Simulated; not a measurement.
# TaN: response to strain, part 2 of 2

Aim: deform TaN (equal xx and yy strain of -2 %) and compute stress, forces and field gradients with LAPW, PAW and all-electron datasets made for the crystal.

DFT PBEsol; a database cell (COD). «Crystal datasets» are all-electron PAW datasets made for this crystal. The steps go on from the part before.

### 5 All-electron PAW on datasets made for the crystal

Input file input.yaml:

```yaml
crystal:
  lattice:
    - [5.0920808496, 0.0, 0.0]
    - [-2.5460404247, 4.4098713738, 0.0]
    - [0.0, 0.0, 2.911]
  atoms:
    - { symbol: Ta, position: [0.3333333333, 0.6666666667, 0.5] }
    - { symbol: Ta, position: [0.6666666667, 0.3333333333, 0.5] }
    - { symbol: Ta, position: [0.0, 0.0, 0.0] }
    - { symbol: "N", position: [0.39285, 0.0, 0.0] }
    - { symbol: "N", position: [0.60715, 0.60715, 0.0] }
    - { symbol: "N", position: [0.0, 0.39285, 0.0] }
kpoints:
  mp_grid: { grid: [6, 6, 9] }
scf:
  occupations: { method: fermi_dirac, width: 0.01 }
hamiltonian:
  xc: pbesol
  pseudopotentials: { kind: all_electron, datasets: crystal }
output:
  forces: true
  stress: true
  eigenvalues: true
  efg: { contact_densities: true }
```

Launch:

```sh
$ dft run input.yaml --threads 2 --pin off --max-ram 8192MiB --backend cpu --events-out ev --progress --plain --runs-dir out
```

What it wrote:

```text
hamiltonian.pseudopotentials.datasets: crystal makes datasets for this crystal and solves the spheres of its atoms anew in each pass: cutoff 520.0 eV, the density's 2080.0 eV; for an error of 0.50 meV an atom under PBE, 3.0 meV for the cell; an energy difference from a run of another recipe may be off by several times the error for the cell, under r2SCAN by more, where some 0.1 meV an atom stays at smaller errors; N in spheres of 0.815 Å, 5 of its electrons in bands; Ta in spheres of 1.180 Å, 27 of its electrons in bands
band count auto-derived: 64 (N_el = 96.0; filled up to band 48; 58 by the electrons, moments and atoms)
Ta: output.efg is read without spin–orbit coupling, which moves field gradients at and beside such atoms by some per cent and up to a factor of two; PAW files take it under magnetization.noncollinear and magnetization.spin_orbit
Engine: dft
Pseudopotentials: kind: all_electron
Pseudopotential: Ta, paw, valence charge 27, recommended cutoff 520 eV (normal), Koelling and Harmon's equation, gaussian nucleus
Pseudopotential: N, paw, valence charge 5, recommended cutoff 520 eV (normal), Koelling and Harmon's equation, gaussian nucleus
Functional definition: PBEsol
  exchange = pbesol_x
  correlation = pbesol_c
Crystal: 6 atoms, lattice volume = 65.368 Å³
Basis set: ecut = 520 eV, 1775 PW (Γ), exchange–correlation on 80×80×48 points (8 copies of the dense FFT grid, shifted against one another)
Bands: 64, of which v1, the nominal top of the filled ones, is band 48 counted from 1 (47 counted from 0)
Symmetry: 12 space group operations
Space group: P-62m (ITA 189), of the structure as read, at distance tolerance 4.0e-5 Å
k-points: 35 of 324 (time reversal used)
Non-local potential: Ta, projectors of the file, l = 0: 2, l = 1: 2, l = 2: 1, l = 3: 2
Non-local potential: N, projectors of the file, l = 0: 1, l = 1: 1
PAW form: soft (Blöchl's): semilocal exchange-correlation on the pseudo side does not see the compensation charge
PAW one-centre angular grid: Ta, 590 points (default); XC on its mesh's 1773 points in the sphere
PAW one-centre angular grid: N, 110 points (default); XC on its mesh's 1889 points in the sphere
Initial density: superposition of atomic densities (neutral atoms: chi_scale 0, normalization atom)
Initial wavefunctions: pseudopotential atomic-orbital guess
Functional: x = pbesol(κ = 0.804, μ = 0.12345679012345678), c = pbesol(β = 0.046)
iter 1 solved again at ethr=3.48e-2 eV; its pass at ethr=1.00e-1 eV (dr2=3.34e1 eV) is discarded
SCF iter   1: F=—  HF=-1277800.664603 eV  |F-HF|=—  |Δ(HF+E_count)|=         —  Δρ=2.08e-1  dr2=3.27e1  ethr=3.48e-2  ⟨swp⟩=2.0  Hψ=10607  notcnv=0
preconditioner: auto → Resta (q_TF=auto, 2.909 Å⁻¹)  ε∞=4.4  [insulator: Δε(μ)=0.090 eV  Ē_g=23.462 eV  σ=0.010 eV  W_gap=0.91  n_scr=32 (ndim 8)  ℏωp=43.6 eV  f_vac=0.000  D(μ)=0.57/eV (n_scr^D=0)  ε∞_Penn≈4.4]
iter 2 solved again at ethr=1.38e-3 eV; its pass at ethr=3.40e-2 eV (dr2=1.33e0 eV) is discarded
SCF iter   2: F=—  HF=-1277792.396499 eV  |F-HF|=—  |Δ(HF+E_count)|=    8.27e0  Δρ=5.42e-2  dr2=1.32e0  ethr=1.38e-3  ⟨swp⟩=2.1  Hψ=9805  notcnv=0
SCF iter   3: F=—  HF=-1277791.972338 eV  |F-HF|=—  |Δ(HF+E_count)|=   4.24e-1  Δρ=3.05e-2  dr2=3.08e-1  ethr=1.38e-3  ⟨swp⟩=3.1  Hψ=4755  notcnv=0
SCF iter   4: F=—  HF=-1277791.913001 eV  |F-HF|=—  |Δ(HF+E_count)|=   5.93e-2  Δρ=1.16e-2  dr2=3.34e-2  ethr=3.21e-4  ⟨swp⟩=3.1  Hψ=5543  notcnv=0  defer=2
SCF iter   5: F=—  HF=-1277791.908986 eV  |F-HF|=—  |Δ(HF+E_count)|=   4.01e-3  Δρ=2.56e-3  dr2=2.01e-3  ethr=3.48e-5  ⟨swp⟩=3.0  Hψ=5265  notcnv=0  defer=1
SCF iter   6: F=—  HF=-1277791.911669 eV  |F-HF|=—  |Δ(HF+E_count)|=   2.68e-3  Δρ=5.39e-4  dr2=1.62e-4  ethr=2.09e-6  ⟨swp⟩=3.2  Hψ=4755  notcnv=0  defer=1
SCF iter   7: F=—  HF=-1277791.911660 eV  |F-HF|=—  |Δ(HF+E_count)|=   8.63e-6  Δρ=1.36e-4  dr2=9.87e-6  ethr=1.68e-7  ⟨swp⟩=2.3  Hψ=4632  notcnv=0  defer=2
SCF iter   8: F=—  HF=-1277791.911656 eV  |F-HF|=—  |Δ(HF+E_count)|=   4.25e-6  Δρ=5.47e-5  dr2=1.80e-6  ethr=1.03e-8  ⟨swp⟩=2.7  Hψ=3969  notcnv=0
SCF iter   9: F=—  HF=-1277791.911656 eV  |F-HF|=—  |Δ(HF+E_count)|=   1.81e-7  Δρ=1.04e-5  dr2=6.23e-8  ethr=1.87e-9  ⟨swp⟩=3.0  Hψ=4128  notcnv=0
SCF iter  10: F=-1277791.911656 eV  HF=-1277791.911656 eV  |F-HF|=5.59e-9  |Δ(HF+E_count)|=   1.30e-8  Δρ=2.79e-6  dr2=6.45e-9  ethr=6.49e-11  ⟨swp⟩=2.8  Hψ=3972  notcnv=0
SCF 1 converged in 10 iterations: F = -1277791.911656 eV  dr2 = 6.45e-9
  Residual-converged pass: ⟨swp⟩=2.8  Hψ=4031  notcnv=0  max |occ|·‖R‖ = 6.7e-6 eV (tolerance 6.7e-6 eV)  dr2=6.56e-9  dr2_onsite=6.17e-9  max |Δocc| = 6.0e-12
SCF converged after 10 iterations
Free energy (F): -1277791.911656 eV
Harris-Foulkes:  -1277791.911656 eV  (|F-HF|=5.59e-9)
Internal energy: -1277791.911429 eV  (E = F + TS)
E sigma→0 (E₀):  -1277791.911542 eV
Entropy (-TS):   -0.000228 eV (-0.038 meV/atom)
Past the cutoff: the bands carry plane waves up to 1.75 times it, of which those up to 1.5 times it add -0.000313 eV an atom, each by itself; the spheres take 0.000181 eV an atom off the energy for waves past 1.75 times it
By the cutoff:   a pressure is off by up to 0.007 GPa (1.2 times the spheres' own share and the shells' term, over an atom's volume, and 0.004 GPa: a bound that held against runs at twice the plane waves)
Past the cutoffs: a stress includes 0.0022 GPa for waves and charges beyond them, in addition to the slope of what the spheres take
In the spheres:  the bands' charges fall short by 3.3e-6 e at most (sound up to 1e-3)
Fermi energy:    25.627017 eV
--- Per-component energies (eV) ---
  The terms above E_closure are by the made datasets' own strengths, without shells solved beside the bands.
--- Forces (eV/Å), atoms counted from 1 ---
  atom   1  Ta    -0.00000000    -0.00000000     0.00000000
  atom   2  Ta    -0.00000000     0.00000000    -0.00000000
  atom   3  Ta     0.00000000     0.00000000    -0.00000000
  atom   4  N      0.32688297    -0.00000000    -0.00000000
  atom   5  N     -0.16344148    -0.28308895    -0.00000000
  atom   6  N     -0.16344148     0.28308895    -0.00000000
  max |Σ_I F_I| component: 1.11e-16 eV/Å
--- Stress (GPa, compression-positive) ---
       13.525756       0.000000       0.000000
        0.000000      13.525756       0.000000
        0.000000       0.000000       2.750118
  P = ⅓ Tr σ = 9.9339 GPa (99.339 kbar)
--- PAW observables at the nuclei: V_zz in 10²¹ V/m², potentials from the cell's mean, atoms counted from 1 ---
  atom   1  Ta V_zz =   -17.865932   η = 0.0000   by run symmetry: allowed
            electrostatic potential = -14497.686893 V   contact ρ = 8140157.434440 e/Å³
  atom   2  Ta V_zz =   -17.865932   η = -0.0000   by run symmetry: allowed
            electrostatic potential = -14497.686893 V   contact ρ = 8140157.434440 e/Å³
  atom   3  Ta V_zz =   +16.405865   η = 0.0000   by run symmetry: allowed
            electrostatic potential = -14498.261523 V   contact ρ = 8140217.728568 e/Å³
  atom   4  N  V_zz =    -1.509274   η = 0.5340   by run symmetry: allowed
            electrostatic potential = -528.546393 V   contact ρ = 1404.060064 e/Å³
  atom   5  N  V_zz =    -1.509274   η = 0.5340   by run symmetry: allowed
            electrostatic potential = -528.546393 V   contact ρ = 1404.060063 e/Å³
  atom   6  N  V_zz =    -1.509274   η = 0.5340   by run symmetry: allowed
            electrostatic potential = -528.546393 V   contact ρ = 1404.060063 e/Å³
--- Band table (eV; the first three rows and the last of 35) ---
  k-point 0: bands = ["-43.6148", "-43.5556", "-42.9971", "-10.5299", "-10.5299", "-10.1312", "-10.1312", "-9.9665", "-9.8275", "-9.6839", "-9.6839", "-9.0741", "4.6127", "4.6136", "4.6136", "4.6368", "4.6377", "4.6377", "4.6416", "4.6416", "4.6511", "4.6511", "4.6779", "4.6792", "4.6814", "4.7012", "5.1577", "5.2091", "5.2288", "5.2288", "5.2316", "5.2316", "5.2891", "7.0533", "10.0255", "10.0255", "15.9554", "18.9307", "18.9307", "18.9516", "19.4913", "19.4913", "20.5006", "20.5006", "21.1867", "22.1044", "23.8178", "24.7016", "24.7016", "26.0016", "26.0016", "27.5379", "27.5379", "27.8560", "28.5726", "28.9239", "28.9239", "31.1274"]
  k-point 1: bands = ["-43.6094", "-43.5504", "-42.9925", "-10.5112", "-10.5112", "-10.1100", "-10.1100", "-10.0781", "-9.9255", "-9.6854", "-9.6854", "-9.1569", "4.6148", "4.6148", "4.6165", "4.6368", "4.6368", "4.6373", "4.6469", "4.6469", "4.6495", "4.6495", "4.6730", "4.6781", "4.6816", "4.6951", "5.1610", "5.2094", "5.2279", "5.2279", "5.2345", "5.2345", "5.2831", "7.2944", "9.9432", "9.9432", "16.3759", "18.6259", "18.6259", "19.1302", "19.5211", "19.5211", "20.4266", "20.4266", "20.5329", "22.6054", "24.1103", "24.1103", "24.3693", "26.7660", "26.7660", "27.5933", "27.5933", "28.0450", "28.7848", "28.9682", "28.9682", "31.0144"]
  k-point 2: bands = ["-43.5955", "-43.5372", "-42.9809", "-10.4636", "-10.4636", "-10.3515", "-10.1673", "-10.0525", "-10.0525", "-9.6927", "-9.6927", "-9.3619", "4.6121", "4.6121", "4.6238", "4.6387", "4.6411", "4.6411", "4.6471", "4.6471", "4.6578", "4.6586", "4.6586", "4.6785", "4.6807", "4.6818", "5.1670", "5.2100", "5.2257", "5.2257", "5.2420", "5.2420", "5.2688", "7.9374", "9.7279", "9.7279", "17.4992", "18.0891", "18.0891", "18.6773", "19.3513", "19.3513", "20.2271", "20.2835", "20.2835", "23.6019", "23.6019", "23.8772", "25.6673", "27.1763", "27.1763", "27.7656", "27.7656", "28.5869", "29.3496", "29.5204", "29.5204", "30.7517"]
  k-point 34: bands = ["-43.5409", "-43.5409", "-42.9591", "-10.7418", "-10.7418", "-10.4560", "-10.1450", "-10.1450", "-9.8478", "-9.7169", "-9.7169", "-9.6981", "4.5860", "4.6111", "4.6111", "4.6455", "4.6512", "4.6512", "4.6551", "4.6551", "4.6589", "4.6589", "4.6659", "4.6783", "4.6783", "4.6825", "5.1697", "5.2109", "5.2210", "5.2210", "5.2453", "5.2553", "5.2553", "8.9410", "9.6619", "9.6619", "17.2250", "17.2250", "18.1152", "18.1152", "18.1467", "18.9346", "19.0093", "21.4577", "21.4577", "23.0547", "23.0547", "23.7769", "27.9908", "27.9908", "28.3821", "28.6340", "28.6340", "29.5240", "29.6803", "29.6803", "31.1569", "32.1213"]
```

Wall time 56 s (2 threads of Intel Xeon Platinum 8488C (Sapphire Rapids), shared host); peak memory 1.4 GiB.

This run gives: pressure 9.93 GPa; no gap; largest force 0.327 eV/Å; Vzz Ta1 -17.87 (η = 0.00), Ta3 16.41 (η = 0.00), N4 -1.51 (η = 0.53) (10²¹ V/m²).

### 6 Stress and forces compared

Stress (GPa, compression positive):

| method | xx | yy | zz | yz | xz | xy |
| --- | --- | --- | --- | --- | --- | --- |
| LAPW | 13.53 | 13.53 | 2.75 | 0.00 | 0.00 | 0.00 |
| PAW | 13.71 | 13.71 | 2.85 | 0.00 | 0.00 | 0.00 |
| crystal datasets | 13.53 | 13.53 | 2.75 | 0.00 | 0.00 | 0.00 |

Forces (eV/Å):

| atom | LAPW x | LAPW y | LAPW z | PAW x | PAW y | PAW z | crystal datasets x | crystal datasets y | crystal datasets z |
| --- | --- | --- | --- | --- | --- | --- | --- | --- | --- |
| Ta1 | 0.000 | 0.000 | 0.000 | 0.000 | 0.000 | 0.000 | 0.000 | 0.000 | 0.000 |
| Ta2 | 0.000 | 0.000 | 0.000 | 0.000 | 0.000 | 0.000 | 0.000 | 0.000 | 0.000 |
| Ta3 | 0.000 | 0.000 | 0.000 | 0.000 | 0.000 | 0.000 | 0.000 | 0.000 | 0.000 |
| N4 | 0.327 | 0.000 | 0.000 | 0.347 | 0.000 | 0.000 | 0.327 | 0.000 | 0.000 |
| N5 | -0.163 | -0.283 | 0.000 | -0.173 | -0.300 | 0.000 | -0.163 | -0.283 | 0.000 |
| N6 | -0.163 | 0.283 | 0.000 | -0.173 | 0.300 | 0.000 | -0.163 | 0.283 | 0.000 |

```
          method  pressure (GPa)  largest force (eV/Å)  Vzz Ta1 (10²¹ V/m²)  Vzz Ta3 (10²¹ V/m²)  Vzz N4 (10²¹ V/m²)  SCF cycles, all passes
            LAPW            9.94                 0.327                    –                    –                   –                      11
             PAW           10.09                 0.347               -19.77                19.82               -1.55                       7
crystal datasets            9.93                 0.327               -17.87                16.41               -1.51                      10
```

### 7 Results

The summary covers parts 1 to 2.

| quantity | value |
| --- | --- |
| pressure | LAPW 9.94, PAW 10.09, crystal datasets 9.93 GPa |
| largest shear or deviatoric stress (LAPW) | 7.18 GPa |

What this shows: The largest part of the stress beyond the pressure is 7.18 GPa in size, in the zz component; the atoms are carried along and not relaxed. No run of the undeformed cell stands beside it, so the pressure holds what the given cell had before the change. PAW: stress within 0.18 GPa of LAPW, forces within 20 meV/Å. Crystal datasets: stress within 0.01 GPa of LAPW, forces within 1 meV/Å. Spin-orbit coupling is left out, though the cell holds Ta; in elements this heavy it can shift bands and gaps by tenths of an eV.
